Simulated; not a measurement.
# TiRh3: stress in a strained cell

Aim: deform TiRh3 (equal xy, yz and zx engineering shear strains of -1 %) and compute stress, forces and field gradients with LAPW, PAW and all-electron datasets made for the crystal.

Program: an electronic-structure code. Level of theory: DFT LDA, scalar-relativistic. These are calculated values, not measurements.

## 1. The system as given

It takes space group Pm-3m (No. 221, cubic). The conventional cell has a = 3.822 Å, b = 3.822 Å, c = 3.822 Å, α = 90.00°, β = 90.00°, γ = 90.00°. Ti (site symmetry m-3m) has 12 Rh at 2.70 Å in its first shell of neighbours. Rh (site symmetry 4/mmm) is surrounded by 8 Rh at 2.70 Å and 4 Ti at 2.70 Å.

As a file:

```xyz
4
Lattice="3.8220 0.0000 0.0000 0.0000 3.8220 0.0000 0.0000 0.0000 3.8220" Properties=species:S:1:pos:R:3 pbc="T T T"
Ti    0.0000    0.0000    0.0000
Rh    0.0000    1.9110    1.9110
Rh    1.9110    0.0000    1.9110
Rh    1.9110    1.9110    0.0000
```

Atoms are numbered in the order of the input: Ti1, Rh2, Rh3, Rh4.

## 2. After the deformation

Space group Pm-3m before, R-3m after.

## 3. All-electron LAPW

input.yaml

```yaml
crystal:
  lattice:
    - [3.822, -0.01911, -0.01911]
    - [-0.01911, 3.822, -0.01911]
    - [-0.01911, -0.01911, 3.822]
  atoms:
    - { symbol: Ti, position: [0.0, 0.0, 0.0] }
    - { symbol: Rh, position: [0.0, 0.5, 0.5] }
    - { symbol: Rh, position: [0.5, 0.0, 0.5] }
    - { symbol: Rh, position: [0.5, 0.5, 0.0] }
kpoints:
  mp_grid: { grid: [10, 10, 10] }
  band_path:
    path:
      - [0.0, 0.0, 0.0]
      - [0.5, 0.0, 0.0]
      - [0.5, -0.5, 0.5]
      - [0.4901240068, -0.5098759932, 0.4901240068]
      - [0.4901240068, 0.4901240068, 0.4901240068]
      - [0.0, 0.0, 0.0]
      - [0.5, -0.5, 0.0]
    npoints: 5
scf:
  occupations: { method: fermi_dirac, width: 0.03 }
hamiltonian:
  xc: lda
  pseudopotentials: { kind: all_electron, lapw: { basis_error: 0.001 } }
output:
  forces: true
  stress: true
  eigenvalues: true
```

Launch:

```
$ dft run input.yaml --threads 1 --pin off --max-ram 4096MiB --backend cpu --events-out ev --progress --plain --runs-dir out
```

Standard output, cut to the lines that bear on the results:

```text
LAPW: plane waves up to 8.518 Å⁻¹, error target 1.0e-3 eV per atom; small_component_spin mean_spin; Ti in spheres of 1.345 Å, 12 of its electrons in bands, Dirac shells []; Rh in spheres of 1.345 Å, 27 of its electrons in bands, Dirac shells []
[...]
Pseudopotentials: kind: all_electron
Pseudopotential: Ti, LAPW, valence charge 12, Koelling and Harmon's equation, gaussian nucleus
Pseudopotential: Rh, LAPW, valence charge 27, Koelling and Harmon's equation, gaussian nucleus
Functional definition: SPW92
[...]
Crystal: 4 atoms, lattice volume = 55.826 Å³
Basis set: ecut = 276.4685558695659 eV, 599 PW (Γ), exchange–correlation at level 2
Bands: 56, of which v1, the nominal top of the filled ones, is band 47 counted from 1 (46 counted from 0)
Symmetry: 12 space group operations
Space group: R-3m (ITA 166), of the structure as read, at distance tolerance 3.8e-5 Å
k-points: 116 of 1000
[...]
SCF iter   1: F=—  HF=-413378.845346 eV  |F-HF|=—  |Δ(HF+E_count)|=         —  Δρ=6.14e-2  dr2=3.59e0  ethr=3.85e-3  ⟨swp⟩=2.0  Hψ=42360  notcnv=0
[...]
the basis was enlarged: its passes take 766.2 KiB over the memory plan, 1 of 1 planned eigensolver slots
[...]
SCF iter  11: F=-413376.208265 eV  HF=-413376.208265 eV  |F-HF|=4.31e-8  |Δ(HF+E_count)|=   1.16e-7  Δρ=7.21e-6  dr2=3.23e-8  ethr=5.26e-10  ⟨swp⟩=2.0  Hψ=19227  notcnv=0
[...]
NSCF: frozen V_eff on 31 k-points
SCF converged after 11 iterations
Free energy (F): -413376.208265 eV
[...]
E sigma→0 (E₀):  -413376.202436 eV
Entropy (-TS):   -0.011658 eV (-2.915 meV/atom)
Fermi energy:    21.937791 eV
[...]
--- Forces (eV/Å), atoms counted from 1 ---
  atom   1  Ti    -0.00000000     0.00000000     0.00000000
  atom   2  Rh     0.00000000    -0.00000000    -0.00000000
  atom   3  Rh    -0.00000000     0.00000000     0.00000000
  atom   4  Rh     0.00000000     0.00000000     0.00000000
[...]
--- Stress (GPa, compression-positive) ---
      -10.179991       1.737622       1.737622
        1.737622     -10.179991       1.737622
        1.737622       1.737622     -10.179991
  P = ⅓ Tr σ = -10.1800 GPa (-101.800 kbar)
--- Band table (eV; the first three rows and the last of 116) ---
[...]
```

Run time: 2.7 min. Hardware: 1 thread of Arm Neoverse V1, shared host; peak memory 1.1 GiB.

This run gives: pressure -10.18 GPa; no gap.

## 4. PAW with frozen cores

input.yaml

```yaml
crystal:
  lattice:
    - [3.822, -0.01911, -0.01911]
    - [-0.01911, 3.822, -0.01911]
    - [-0.01911, -0.01911, 3.822]
  atoms:
    - { symbol: Ti, position: [0.0, 0.0, 0.0] }
    - { symbol: Rh, position: [0.0, 0.5, 0.5] }
    - { symbol: Rh, position: [0.5, 0.0, 0.5] }
    - { symbol: Rh, position: [0.5, 0.5, 0.0] }
kpoints:
  mp_grid: { grid: [10, 10, 10] }
scf:
  occupations: { method: fermi_dirac, width: 0.03 }
hamiltonian:
  xc: lda
  pseudopotentials: { kind: paw }
output:
  forces: true
  stress: true
  eigenvalues: true
  efg: { contact_densities: true }
  write_density: true
  write_potential: true
  elf: true
  volumetric_format: npy
```

Launch:

```
$ dft run input.yaml --threads 1 --pin off --max-ram 4096MiB --backend cpu --events-out ev --progress --plain --runs-dir out
```

Standard output:

```text
Rh: output.efg is read without spin–orbit coupling, which moves field gradients at and beside such atoms by some per cent and up to a factor of two; PAW files take it under magnetization.noncollinear and magnetization.spin_orbit
Engine: dft
Pseudopotentials: kind: paw
Pseudopotential: Ti, paw, valence charge 12, recommended cutoff 420 eV (normal)
Pseudopotential: Rh, paw, valence charge 17, recommended cutoff 420 eV (normal)
[... 1 set-up line as earlier in the session ...]
  exchange = slater_x
  correlation = pw_c
Crystal: 4 atoms, lattice volume = 55.826 Å³
Basis set: ecut = 420 eV, 1081 PW (Γ)
Bands: 38, of which v1, the nominal top of the filled ones, is band 32 counted from 1 (31 counted from 0)
[... 2 set-up lines as earlier in the session ...]
k-points: 116 of 1000
Non-local potential: Ti, projectors of the file, l = 0: 3, l = 1: 2, l = 2: 3, l = 3: 1
Non-local potential: Rh, projectors of the file, l = 0: 3, l = 1: 2, l = 2: 2, l = 3: 1
PAW form: soft (Blöchl's): semilocal exchange-correlation on the pseudo side does not see the compensation charge
PAW frozen core: Ti, regenerated for the run's functional, and the local potential with it (the file was generated under x = pbe(κ = 0.804, μ = 0.2195149727645171), c = pbe(β = 0.06672455060314922))
PAW frozen core: Rh, regenerated for the run's functional, and the local potential with it (the file was generated under x = pbe(κ = 0.804, μ = 0.2195149727645171), c = pbe(β = 0.06672455060314922))
PAW one-centre angular grid: Ti, 590 points (default); XC on 64 Gauss nodes
PAW one-centre angular grid: Rh, 590 points (default); XC on 64 Gauss nodes
Initial density: superposition of atomic densities (neutral atoms: chi_scale 0, normalization atom), corrected by the library's trained network
Initial wavefunctions: pseudopotential atomic-orbital guess
Functional: x = slater, c = lda
SCF iter   1: F=—  HF=-21288.830617 eV  |F-HF|=—  |Δ(HF+E_count)|=         —  Δρ=1.95e-2  dr2=3.12e-1  ethr=1.77e-3  ⟨swp⟩=5.4  Hψ=13929  notcnv=0
preconditioner: auto → Kerker (q_TF=auto, 2.784 Å⁻¹)  [metal: Δε(μ)=0.018 eV  Ē_g=4.604 eV  σ=0.030 eV  W_gap=0.15  n_scr=18 (ndim 8)  ℏωp=27.7 eV  f_vac=0.000  D(μ)=3.44/eV (n_scr^D=32)]
SCF iter   2: F=—  HF=-21288.807438 eV  |F-HF|=—  |Δ(HF+E_count)|=   2.32e-2  Δρ=9.17e-3  dr2=7.26e-2  ethr=4.95e-4  ⟨swp⟩=1.9  Hψ=5474  notcnv=0  defer=25
SCF iter   3: F=—  HF=-21288.800342 eV  |F-HF|=—  |Δ(HF+E_count)|=   7.10e-3  Δρ=1.54e-3  dr2=1.84e-3  ethr=1.15e-4  ⟨swp⟩=2.0  Hψ=5182  notcnv=0  defer=128
SCF iter   4: F=—  HF=-21288.800065 eV  |F-HF|=—  |Δ(HF+E_count)|=   2.77e-4  Δρ=3.10e-4  dr2=8.69e-5  ethr=2.92e-6  ⟨swp⟩=2.3  Hψ=5620  notcnv=0  defer=128
SCF iter   5: F=—  HF=-21288.800058 eV  |F-HF|=—  |Δ(HF+E_count)|=   6.79e-6  Δρ=7.09e-5  dr2=1.16e-6  ethr=1.38e-7  ⟨swp⟩=1.8  Hψ=4856  notcnv=0  defer=128
SCF iter   6: F=-21288.800058 eV  HF=-21288.800058 eV  |F-HF|=2.26e-8  |Δ(HF+E_count)|=   2.06e-7  Δρ=1.14e-5  dr2=6.42e-8  ethr=1.59e-10  ⟨swp⟩=11.2  Hψ=27977  notcnv=0
SCF 1 converged in 6 iterations: F = -21288.800058 eV  dr2 = 6.42e-8
SCF converged after 6 iterations
Free energy (F): -21288.800058 eV
Harris-Foulkes:  -21288.800058 eV  (|F-HF|=2.26e-8)
Internal energy: -21288.788392 eV  (E = F + TS)
E sigma→0 (E₀):  -21288.794225 eV
Entropy (-TS):   -0.011666 eV (-2.916 meV/atom)
Fermi energy:    20.186579 eV
--- Per-component energies (eV) ---
  E_band       = -423.171220
  E_kinetic    = 1995.577907
  E_local      = -5597.078254  (includes V_loc(G=0)·N_el)
  E_nonlocal   = 1090.986379
  E_hartree    = 2019.785679
  E_xc         = -760.763368
  E_vxc        = -959.074061  (∫ρ·V_xc dr)
  E_paw        = -11389.938564  (= ΣΔE_a)
  E_vpaw       = -993.147715  (= ΣTr[D̂ρ^β])
  E_aug_tail   = 0.002332  (compensation charges beyond the density's cutoff)
  E_ewald      = -8649.553901
  E_core_change = 2.193397  (= ΣΔE_core)
  E_smearing   = -0.011666  (= −TS)
  E_closure    = 0.000000  (closes the sum)
  Σ components = -21288.800058   (vs F -21288.800058, Δ=0.00e0)
--- Forces (eV/Å), atoms counted from 1 ---
  atom   1  Ti     0.00000000    -0.00000000     0.00000000
  atom   2  Rh     0.00000000     0.00000000     0.00000000
  atom   3  Rh    -0.00000000    -0.00000000     0.00000000
  atom   4  Rh     0.00000000     0.00000000     0.00000000
  max |Σ_I F_I| component: 5.15e-29 eV/Å
--- Stress (GPa, compression-positive) ---
      -10.226738       1.735535       1.735535
        1.735535     -10.226738       1.735535
        1.735535       1.735535     -10.226738
  P = ⅓ Tr σ = -10.2267 GPa (-102.267 kbar)
--- PAW observables at the nuclei: V_zz in 10²¹ V/m², potentials from the cell's mean, atoms counted from 1 ---
  atom   1  Ti V_zz =    -0.267629   η = 0.0000   by run symmetry: allowed
            electrostatic potential = -2539.350310 V   contact ρ = 56425.614226 e/Å³
  atom   2  Rh V_zz =    -2.845415   η = 0.3033   by run symmetry: allowed
            electrostatic potential = -7027.818888 V   contact ρ = 786624.750652 e/Å³
  atom   3  Rh V_zz =    -2.845415   η = 0.3033   by run symmetry: allowed
            electrostatic potential = -7027.818888 V   contact ρ = 786624.750652 e/Å³
  atom   4  Rh V_zz =    -2.845415   η = 0.3033   by run symmetry: allowed
            electrostatic potential = -7027.818888 V   contact ρ = 786624.750652 e/Å³
--- Band table (eV; the first three rows and the last of 116) ---
  k-point 0: bands = ["-58.0526", "-57.9451", "-57.9451", "-36.1234", "-26.2081", "-26.2081", "-26.1862", "-25.9152", "-25.9078", "-25.9078", "-25.7239", "-25.7239", "-25.7151", "-12.6721", "-12.6721", "-12.6688", "12.8241", "14.4510", "14.8352", "14.8352", "15.0893", "15.0893", "15.1081", "18.0665", "18.0665", "18.2485", "20.0109", "20.0109", "21.0344", "21.5086", "21.5086", "21.5252", "22.8690", "22.8690", "23.5241", "23.5376", "23.5376", "23.8071"]
  k-point 1: bands = ["-58.0503", "-57.9474", "-57.9451", "-36.1235", "-26.2016", "-26.1980", "-26.1783", "-25.9163", "-25.9103", "-25.9089", "-25.7341", "-25.7291", "-25.7216", "-12.6754", "-12.6730", "-12.6703", "12.9569", "14.5367", "14.8983", "14.9389", "15.1444", "15.1729", "15.1877", "18.0150", "18.1146", "18.2645", "19.9060", "20.0296", "20.9226", "21.0672", "21.0815", "21.5141", "22.6694", "22.7949", "22.9583", "22.9627", "23.4082", "23.5295"]
  k-point 2: bands = ["-58.0436", "-57.9541", "-57.9450", "-36.1239", "-26.1833", "-26.1713", "-26.1529", "-25.9204", "-25.9184", "-25.9116", "-25.7680", "-25.7430", "-25.7345", "-12.6854", "-12.6754", "-12.6730", "13.3413", "14.7779", "15.0703", "15.2357", "15.2924", "15.4209", "15.4361", "17.8108", "18.2415", "18.3614", "19.6118", "20.0720", "20.1661", "20.1664", "20.6259", "21.5141", "21.8211", "22.4106", "22.4313", "22.6254", "22.8091", "23.5182"]
  k-point 115: bands = ["-57.9826", "-57.9826", "-57.9758", "-36.1209", "-26.3436", "-26.1693", "-26.1650", "-26.1650", "-25.7532", "-25.7532", "-25.7395", "-25.7299", "-25.7299", "-12.6854", "-12.6854", "-12.6815", "14.8339", "14.8738", "14.8738", "14.9013", "17.2671", "17.4062", "17.4062", "18.0728", "18.0728", "18.2454", "18.6561", "18.6561", "21.0145", "21.1213", "21.1213", "21.1741", "21.2645", "21.2645", "21.4551", "22.7091", "22.7091", "22.7951"]
```

Run time: 17 s. Hardware: 1 thread of Arm Neoverse V1, shared host; peak memory 0.5 GiB.

Result: pressure -10.23 GPa; no gap; Vzz Ti1 -0.27 (η = 0.00), Rh2 -2.85 (η = 0.30) (10²¹ V/m²).

The fields are shown in the conventional cell of this run's space group, carried over from its grid by interpolation.

Density in a lattice plane of the grid's cell (edges 5.43 and 5.43 Å, at 0.000 of the third edge), which holds Ti and Rh.

Ten even steps from '0' (0.24 e/Å³) to '9' (15.18 e/Å³):
```
541000001357752100000245
210000001244320000000133
000000000111100000000011
000000000000000000000000
000000000000000000000000
000000000000000000000000
111100000000111100000000
444210000002344210000002
775310000025775310000025
985200000258985200000258
752000001357752000001357
420000001244320000001244
100000000111100000000111
000000000000000000000000
000000000000000000000000
000000000000000000000000
011000000000111100000000
233100000002344210000001
554200000125775310000014
664100000258985200000146
```
Columns run along the first of these edges and rows up along the second, over one cell in 24 and 20 even steps from the bottom left corner. Atoms in the plane (fractional): Ti at (0.00, 0.00), Rh at (1.00, 0.50), Rh at (0.50, 0.50), Rh at (0.50, 1.00).

ELF in the same plane.

Ten even steps from ' ' (0.00) to '@' (0.78):
```
--**##==::::--==**%%@@@@@@@@%%++==--::..==##**--
##**--..::------++##@@@@%%##==------..::++######
==::..::--------==******++----------....--++****
::::--------------------------------::....::::::
----------------::::::----------------::::..::::
======----------------------======--------------
**####**==--::----------++**####++==----------==
@@@@%%##++--::------==##%%@@@@%%**----------++##
@@@@@@%%++--------++##@@@@@@@@%%++--------==##@@
@@@@@@##==------==##@@@@@@@@@@##==------==##@@@@
@@@@##==--------++%%@@@@@@@@##++--------++%%@@@@
@@##++----------**%%@@@@%%##==------::--++##%%@@
**==----------==++####**++----------::--==**####
==--------------======----------------------====
--::::..::::----------------::::::--------------
::::::::....::--------------------------------::
==****++--....----------++******==--------::..::
########++::..------==##%%@@@@##++------::..--**
----**##==..::--==++%%@@@@@@@@%%**==--::::==##**
  ::****--::--==++%%@@@@@@@@@@%%++==--::--****::
```
Columns run along the first of these edges and rows up along the second, over one cell in 24 and 20 even steps from the bottom left corner. Atoms in the plane (fractional): Ti at (0.00, 0.00), Rh at (1.00, 0.50), Rh at (0.50, 0.50), Rh at (0.50, 1.00).

Both are smooth fields of the valence electrons: close to the nuclei they are not physical.

## 5. All-electron PAW on datasets made for the crystal

Edit input.yaml of step 4 so:

```diff
@@ -16,3 +16,3 @@
   xc: lda
-  pseudopotentials: { kind: paw }
+  pseudopotentials: { kind: all_electron, datasets: crystal }
 output:
@@ -22,5 +22 @@
   efg: { contact_densities: true }
-  write_density: true
-  write_potential: true
-  elf: true
-  volumetric_format: npy
```

Launch:

```
$ dft run input.yaml --threads 1 --pin off --max-ram 4096MiB --backend cpu --events-out ev --progress --plain --runs-dir out
```

Standard output, cut to the lines that bear on the results:

```text
[...]
band count auto-derived: 25 (N_el = 31.0; filled up to band 16; 20 by the electrons, moments and atoms)
Rh: output.efg is read without spin–orbit coupling, which moves field gradients at and beside such atoms by some per cent and up to a factor of two; PAW files take it under magnetization.noncollinear and magnetization.spin_orbit
[...]
[... 1 set-up line as earlier in the session ...]
Pseudopotential: Ti, paw, valence charge 12, recommended cutoff 300 eV (normal), Koelling and Harmon's equation, gaussian nucleus
Pseudopotential: Rh, paw, valence charge 17, recommended cutoff 300 eV (normal), Koelling and Harmon's equation, gaussian nucleus
[... 1 set-up line as earlier in the session ...]
[...]
Crystal: 4 atoms, lattice volume = 55.826 Å³
Basis set: ecut = 300 eV, 667 PW (Γ)
Bands: 25, of which v1, the nominal top of the filled ones, is band 16 counted from 1 (15 counted from 0)
[...]
        1.737569     -10.180814       1.737569
        1.737569       1.737569     -10.180814
  P = ⅓ Tr σ = -10.1808 GPa (-101.808 kbar)
  It holds what live shells' own plane waves past their cutoff add
--- PAW observables at the nuclei: V_zz in 10²¹ V/m², potentials from the cell's mean, atoms counted from 1 ---
  atom   1  Ti V_zz =    -0.274591   η = 0.0000   by run symmetry: allowed
            electrostatic potential = -2536.272567 V   contact ρ = 56472.161062 e/Å³
  atom   2  Rh V_zz =    -2.920437   η = 0.3004   by run symmetry: allowed
            electrostatic potential = -7023.710509 V   contact ρ = 786636.882357 e/Å³
  atom   3  Rh V_zz =    -2.920437   η = 0.3004   by run symmetry: allowed
            electrostatic potential = -7023.710510 V   contact ρ = 786636.882370 e/Å³
  atom   4  Rh V_zz =    -2.920437   η = 0.3004   by run symmetry: allowed
            electrostatic potential = -7023.710511 V   contact ρ = 786636.882381 e/Å³
--- Band table (eV; the first three rows and the last of 116) ---
[... band rows left out ...]
[...]
```

It took 45 s on 1 thread of Arm Neoverse V1, shared host; peak memory 1 GiB.

In short: pressure -10.18 GPa; no gap; Vzz Ti1 -0.27 (η = 0.00), Rh2 -2.92 (η = 0.30) (10²¹ V/m²).

## 6. Side by side

Stress (GPa, compression positive):

```
          method      xx      yy      zz    yz    xz    xy
            LAPW  -10.18  -10.18  -10.18  1.74  1.74  1.74
             PAW  -10.23  -10.23  -10.23  1.74  1.74  1.74
crystal datasets  -10.18  -10.18  -10.18  1.74  1.74  1.74
```

| method | pressure (GPa) | Vzz Ti1 (10²¹ V/m²) | Vzz Rh2 (10²¹ V/m²) | SCF cycles, by the record's count |
| --- | --- | --- | --- | --- |
| LAPW | -10.18 | – | – | 11 |
| PAW | -10.23 | -0.27 | -2.85 | 6 |
| crystal datasets | -10.18 | -0.27 | -2.92 | 10 |

## 7. Results

| quantity | value |
| --- | --- |
| pressure | LAPW -10.18, PAW -10.23, crystal datasets -10.18 GPa |
| largest shear or deviatoric stress (LAPW) | 1.74 GPa |

What this shows: The largest part of the stress beyond the pressure is 1.74 GPa in size; the atoms are carried along and not relaxed. No run of the undeformed cell stands beside it, so pressure and stress hold what the given cell had before the change, as far as its symmetry allows. PAW: stress within 0.05 GPa of LAPW. Crystal datasets: stress within 0.01 GPa of LAPW.
